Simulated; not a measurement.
# Li3Pb: a listed cell, distorted in several ways, part 2 of 2

A set of self-consistent runs on Li3Pb under moves of single atoms, further strains and shifts, swapped elements, to map its energy surface near the listed cell.

DFT PBE, scalar-relativistic, plane waves, PAW.

## Step 6: One atom moved

What differs from the listed cell: atom 3 (Li) moved by 0.37 Å.

input.yaml

```yaml
crystal:
  lattice:
    - [0.0, 3.3435, 3.3435]
    - [3.3435, 0.0, 3.3435]
    - [3.3435, 3.3435, 0.0]
  atoms:
    - { symbol: Li, position: [0.5, 0.5, 0.5] }
    - { symbol: Li, position: [0.25, 0.25, 0.25] }
    - { symbol: Li, position: [0.7000448632, 0.7377418872, 0.7178675041] }
    - { symbol: Pb, position: [0.0, 0.0, 0.0] }
basis:
  ecutwfc: 420
kpoints:
  mp_grid: { grid: [10, 10, 10] }
hamiltonian:
  xc: pbe
scf:
  occupations: { method: gaussian, width: 0.1 }
output:
  forces: true
  stress: true
  eigenvalues: true
  populations: true
```

On the command line:

```console
$ dft run input.yaml --threads 1 --pin off --max-ram 1331MiB --backend cpu --events-out ev --progress --plain --runs-dir out
```

Output, shortened:

```text
Warning: RAYON_NUM_THREADS=1 ignored (pool sized by the plan → 1); use --threads N
[...]
Pseudopotentials: kind: paw
Pseudopotential: Li, paw, valence charge 3, recommended cutoff 420 eV (normal), Li.paw
Pseudopotential: Pb, paw, valence charge 14, recommended cutoff 420 eV (normal), Pb.paw
Functional definition: PBE
[...]
Crystal: 4 atoms, lattice volume = 74.754 Å³
Basis set: ecut = 420 eV, 1459 PW (Γ), exchange–correlation on 64×64×64 points (8 copies of the dense FFT grid, shifted against one another)
Bands: 16, of which v1, the nominal top of the filled ones, is band 12 counted from 1 (11 counted from 0)
Symmetry: 1 space group operations
Space group: P1 (ITA 1), of the structure as read, at distance tolerance 4.2e-5 Å
k-points: 504 of 1000 (time reversal used)
[...]
E sigma→0 (E₀):  -12521.648002 eV
Entropy (-TS):   -0.006721 eV (-1.680 meV/atom)
Fermi energy:    5.371778 eV
[...]
--- Forces (eV/Å), atoms counted from 1 ---
  atom   1  Li    -0.18706851    -0.22502265    -0.20158744
  atom   2  Li     0.00351929    -0.00835729    -0.00037121
  atom   3  Li     0.24345375     0.56885496     0.41454668
  atom   4  Pb    -0.05990131    -0.33548347    -0.21259317
[...]
--- Stress (GPa, compression-positive) ---
        0.746942       0.048866      -0.129941
        0.048866       0.521330       0.307479
       -0.129941       0.307479       0.641151
  P = ⅓ Tr σ = 0.6365 GPa (6.365 kbar)
--- Band table (eV; the first three rows and the last of 504) ---
  k-point 0: bands = ["-41.1351", "-40.6343", "-40.6027", "-10.8833", "-10.8796", "-10.8765", "-10.8421", "-10.8415", "-3.4309", "6.4739", "6.6099", "6.7172", "7.7005", "8.8417", "8.9295", "9.1314"]
[...]
--- Löwdin populations: 4 sites ---
  site symbol       q [e]
     0     Li      2.4438
     1     Li      2.4272
     2     Li      2.4195
     3     Pb     15.4389
  spilling = 0.011761 (of n_electrons = 23.000000)
```

Run time: 94 s. Hardware: 1 thread of an Arm CPU, shared host; peak memory 0.84 GiB.

By site:

```
atom  Löwdin electrons
 Li1              2.44
 Li2              2.43
 Li3              2.42
 Pb4             15.44
```

The Löwdin counts miss 0.27 of the 23 electrons, which the atomic orbitals do not span, so they are no charges.

## Step 7: A change within the space group

Against the listed cell: strain xx, yy, zz, yz, xz, xy = +0.1, +0.1, +0.1, +0.0, +0.0, +0.0 %.

input.yaml

```yaml
crystal:
  lattice:
    - [0.0, 3.34530549, 3.34530549]
    - [3.34530549, 0.0, 3.34530549]
    - [3.34530549, 3.34530549, 0.0]
  atoms:
    - { symbol: Li, position: [0.5, 0.5, 0.5] }
    - { symbol: Li, position: [0.25, 0.25, 0.25] }
    - { symbol: Li, position: [0.75, 0.75, 0.75] }
    - { symbol: Pb, position: [0.0, 0.0, 0.0] }
basis:
  ecutwfc: 420
kpoints:
  mp_grid: { grid: [12, 12, 12] }
hamiltonian:
  xc: pbe
scf:
  occupations: { method: gaussian, width: 0.1 }
output:
  forces: true
  stress: true
  eigenvalues: true
  populations: true
```

On the command line:

```console
$ dft run input.yaml --threads 1 --pin off --max-ram 1331MiB --backend cpu --events-out ev --progress --plain --runs-dir out
```

Output, shortened:

```text
Warning: RAYON_NUM_THREADS=1 ignored (pool sized by the plan → 1); use --threads N
[...]
Pseudopotentials: kind: paw
Pseudopotential: Li, paw, valence charge 3, recommended cutoff 420 eV (normal), Li.paw
Pseudopotential: Pb, paw, valence charge 14, recommended cutoff 420 eV (normal), Pb.paw
Functional definition: PBE
[...]
Crystal: 4 atoms, lattice volume = 74.875 Å³
Basis set: ecut = 420 eV, 1459 PW (Γ), exchange–correlation on 64×64×64 points (8 copies of the dense FFT grid, shifted against one another)
Bands: 16, of which v1, the nominal top of the filled ones, is band 12 counted from 1 (11 counted from 0)
Symmetry: 48 space group operations
Space group: Fm-3m (ITA 225), of the structure as read, at distance tolerance 4.2e-5 Å
k-points: 72 of 1728
[...]
SCF iter   1: F=—  HF=-12521.789398 eV  |F-HF|=—  |Δ(HF+E_count)|=         —  Δρ=9.18e-4  dr2=4.97e-4  ethr=1.77e-3  ⟨swp⟩=5.9  Hψ=5802  notcnv=0
[...]
E sigma→0 (E₀):  -12521.783874 eV
Entropy (-TS):   -0.008788 eV (-2.197 meV/atom)
Fermi energy:    5.378231 eV
[...]
--- Forces (eV/Å), atoms counted from 1 ---
  atom   1  Li     0.00000000     0.00000000     0.00000000
  atom   2  Li     0.00000000    -0.00000000     0.00000000
  atom   3  Li     0.00000000     0.00000000     0.00000000
  atom   4  Pb    -0.00000000     0.00000000     0.00000000
[...]
--- Stress (GPa, compression-positive) ---
        0.118489      -0.000000       0.000000
        0.000000       0.118489      -0.000000
       -0.000000      -0.000000       0.118489
  P = ⅓ Tr σ = 0.1185 GPa (1.185 kbar)
--- Band table (eV; the first three rows and the last of 72) ---
  k-point 0: bands = ["-41.1058", "-40.6316", "-40.6251", "-10.8771", "-10.8771", "-10.8771", "-10.8387", "-10.8387", "-3.4336", "6.6725", "6.6725", "6.6725", "7.6940", "8.8706", "8.8706", "8.8706"]
[...]
--- Löwdin populations: 4 sites ---
  site symbol       q [e]
     0     Li      2.4441
     1     Li      2.4249
     2     Li      2.4249
     3     Pb     15.4388
  spilling = 0.011621 (of n_electrons = 23.000000)
```

It took 7.3 s on 1 thread of an Arm CPU, shared host; peak memory 0.36 GiB.

By site:

```
atom  Löwdin electrons
 Li1              2.44
 Li2              2.42
 Li3              2.42
 Pb4             15.44
```

The Löwdin counts miss 0.27 of the 23 electrons, which the atomic orbitals do not span, so they are no charges.

## Step 8: Substitution of an element, cell strained: Li → K, first probe

The change: K takes all sites of Li, and lengths are scaled by 1.255 as a first guess of the size; strain xx, yy, zz, yz, xz, xy = +4.2, +4.2, +4.2, +0.0, +0.0, +0.0 %.

input.yaml

```yaml
crystal:
  lattice:
    - [0.0, 4.3702096784, 4.3702096784]
    - [4.3702096784, 0.0, 4.3702096784]
    - [4.3702096784, 4.3702096784, 0.0]
  atoms:
    - { symbol: K, position: [0.5, 0.5, 0.5] }
    - { symbol: K, position: [0.25, 0.25, 0.25] }
    - { symbol: K, position: [0.75, 0.75, 0.75] }
    - { symbol: Pb, position: [0.0, 0.0, 0.0] }
basis:
  ecutwfc: 420
kpoints:
  mp_grid: { grid: [4, 4, 4] }
hamiltonian:
  xc: pbe
scf:
  occupations: { method: gaussian, width: 0.1 }
output:
  forces: true
  stress: true
  eigenvalues: true
```

On the command line:

```console
$ dft run input.yaml --threads 1 --pin off --max-ram 1331MiB --backend cpu --events-out ev --progress --plain --runs-dir out
```

Output, shortened:

```text
Warning: RAYON_NUM_THREADS=1 ignored (pool sized by the plan → 1); use --threads N
[...]
Pseudopotentials: kind: paw
Pseudopotential: K, paw, valence charge 9, recommended cutoff 420 eV (normal), K.paw
Pseudopotential: Pb, paw, valence charge 14, recommended cutoff 420 eV (normal), Pb.paw
Functional definition: PBE
[...]
Crystal: 4 atoms, lattice volume = 166.931 Å³
Basis set: ecut = 420 eV, 3287 PW (Γ), exchange–correlation on 90×90×90 points (8 copies of the dense FFT grid, shifted against one another)
Bands: 25, of which v1, the nominal top of the filled ones, is band 21 counted from 1 (20 counted from 0)
Symmetry: 48 space group operations
Space group: Fm-3m (ITA 225), of the structure as read, at distance tolerance 5.5e-5 Å
k-points: 8 of 64
[...]
SCF iter   1: F=—  HF=-16519.864480 eV  |F-HF|=—  |Δ(HF+E_count)|=         —  Δρ=5.55e-4  dr2=1.45e-3  ethr=1.77e-3  ⟨swp⟩=6.4  Hψ=920  notcnv=0
[...]
SCF iter   7: F=-16519.865899 eV  HF=-16519.865899 eV  |F-HF|=3.18e-9  |Δ(HF+E_count)|=   5.54e-9  Δρ=3.12e-6  dr2=2.33e-8  ethr=2.44e-10  ⟨swp⟩=5.8  Hψ=822  notcnv=0
[...]
SCF converged after 7 iterations
Free energy (F): -16519.865899 eV
[...]
E sigma→0 (E₀):  -16519.835502 eV
Entropy (-TS):   -0.060795 eV (-15.199 meV/atom)
Fermi energy:    4.714345 eV
[...]
--- Forces (eV/Å), atoms counted from 1 ---
  atom   1  K      0.00000000    -0.00000000    -0.00000000
  atom   2  K     -0.00000000     0.00000000     0.00000000
  atom   3  K     -0.00000000     0.00000000     0.00000000
  atom   4  Pb    -0.00000000     0.00000000     0.00000000
[...]
--- Stress (GPa, compression-positive) ---
        1.063513       0.000000       0.000000
        0.000000       1.063513       0.000000
        0.000000       0.000000       1.063513
  P = ⅓ Tr σ = 1.0635 GPa (10.635 kbar)
--- Band table (eV; the first three rows and the last of 8) ---
[... band rows left out ...]
[...]
```

It took 2.7 s on 1 thread of an Arm CPU, shared host; peak memory 0.38 GiB.

## Step 9: Substitution of an element, cell strained: Li → K

Edit input.yaml of step 8 so:

```diff
@@ -13,3 +13,3 @@
 kpoints:
-  mp_grid: { grid: [4, 4, 4] }
+  mp_grid: { grid: [8, 8, 8] }
 hamiltonian:
```

On the command line:

```console
$ dft run input.yaml --threads 1 --pin off --max-ram 1331MiB --backend cpu --events-out ev --progress --plain --runs-dir out
```

Output, shortened:

```text
Warning: RAYON_NUM_THREADS=1 ignored (pool sized by the plan → 1); use --threads N
[...]
Pseudopotentials: kind: paw
Pseudopotential: K, paw, valence charge 9, recommended cutoff 420 eV (normal), K.paw
Pseudopotential: Pb, paw, valence charge 14, recommended cutoff 420 eV (normal), Pb.paw
Functional definition: PBE
[...]
Crystal: 4 atoms, lattice volume = 166.931 Å³
Basis set: ecut = 420 eV, 3287 PW (Γ), exchange–correlation on 90×90×90 points (8 copies of the dense FFT grid, shifted against one another)
Bands: 25, of which v1, the nominal top of the filled ones, is band 21 counted from 1 (20 counted from 0)
Symmetry: 48 space group operations
Space group: Fm-3m (ITA 225), of the structure as read, at distance tolerance 5.5e-5 Å
k-points: 29 of 512
[...]
SCF iter   1: F=—  HF=-16519.869518 eV  |F-HF|=—  |Δ(HF+E_count)|=         —  Δρ=6.68e-4  dr2=2.52e-3  ethr=1.77e-3  ⟨swp⟩=6.4  Hψ=3390  notcnv=0
[...]
SCF iter   7: F=-16519.870140 eV  HF=-16519.870140 eV  |F-HF|=1.51e-8  |Δ(HF+E_count)|=   4.76e-8  Δρ=3.66e-6  dr2=4.22e-8  ethr=2.44e-10  ⟨swp⟩=6.6  Hψ=3094  notcnv=0
[...]
SCF converged after 7 iterations
Free energy (F): -16519.870140 eV
[...]
E sigma→0 (E₀):  -16519.845250 eV
Entropy (-TS):   -0.049779 eV (-12.445 meV/atom)
Fermi energy:    4.679215 eV
[...]
--- Forces (eV/Å), atoms counted from 1 ---
  atom   1  K      0.00000000    -0.00000000    -0.00000000
  atom   2  K     -0.00000000    -0.00000000     0.00000000
  atom   3  K      0.00000000    -0.00000000    -0.00000000
  atom   4  Pb    -0.00000000     0.00000000     0.00000000
[...]
--- Stress (GPa, compression-positive) ---
        1.076764      -0.000000      -0.000000
       -0.000000       1.076764      -0.000000
        0.000000       0.000000       1.076764
  P = ⅓ Tr σ = 1.0768 GPa (10.768 kbar)
--- Band table (eV; the first three rows and the last of 29) ---
[... band rows left out ...]
[...]
```

It took 7.7 s on 1 thread of an Arm CPU, shared host; peak memory 0.43 GiB.

## Step 10: Summary of results

The summary covers parts 1 to 2.

```
step                                               case  energy (meV/atom)  pressure (GPa)  largest force (eV/Å)  gap on the mesh (eV)
   3         one element swapped, cell strained: Li → K                n/a             5.5                  0.00                  0.00
   5                            a single atom displaced               +0.0             0.1                  0.10                  0.00
   6                                     one atom moved              +34.7             0.6                  0.74                  0.00
   7                    a change within the space group              +0.7*             0.1                  0.00                  0.00
   9  substitution of an element, cell strained: Li → K                n/a             1.1                  0.00                  0.00
```

Energies are counted from step 5, with the smearing taken to zero; a star marks another k mesh, which can shift energies by itself, so starred rows don't rank against the others. Other atoms or functionals have another zero of energy (n/a). A gap of 0.00 means none on the mesh at this level.

Among the distorted cells of the listed formula and level the largest force, 0.74 eV/Å, acts on Li3 in step 6. The distorted cells of the listed formula and level show no gap on the mesh. The runs treat Pb without spin-orbit coupling.
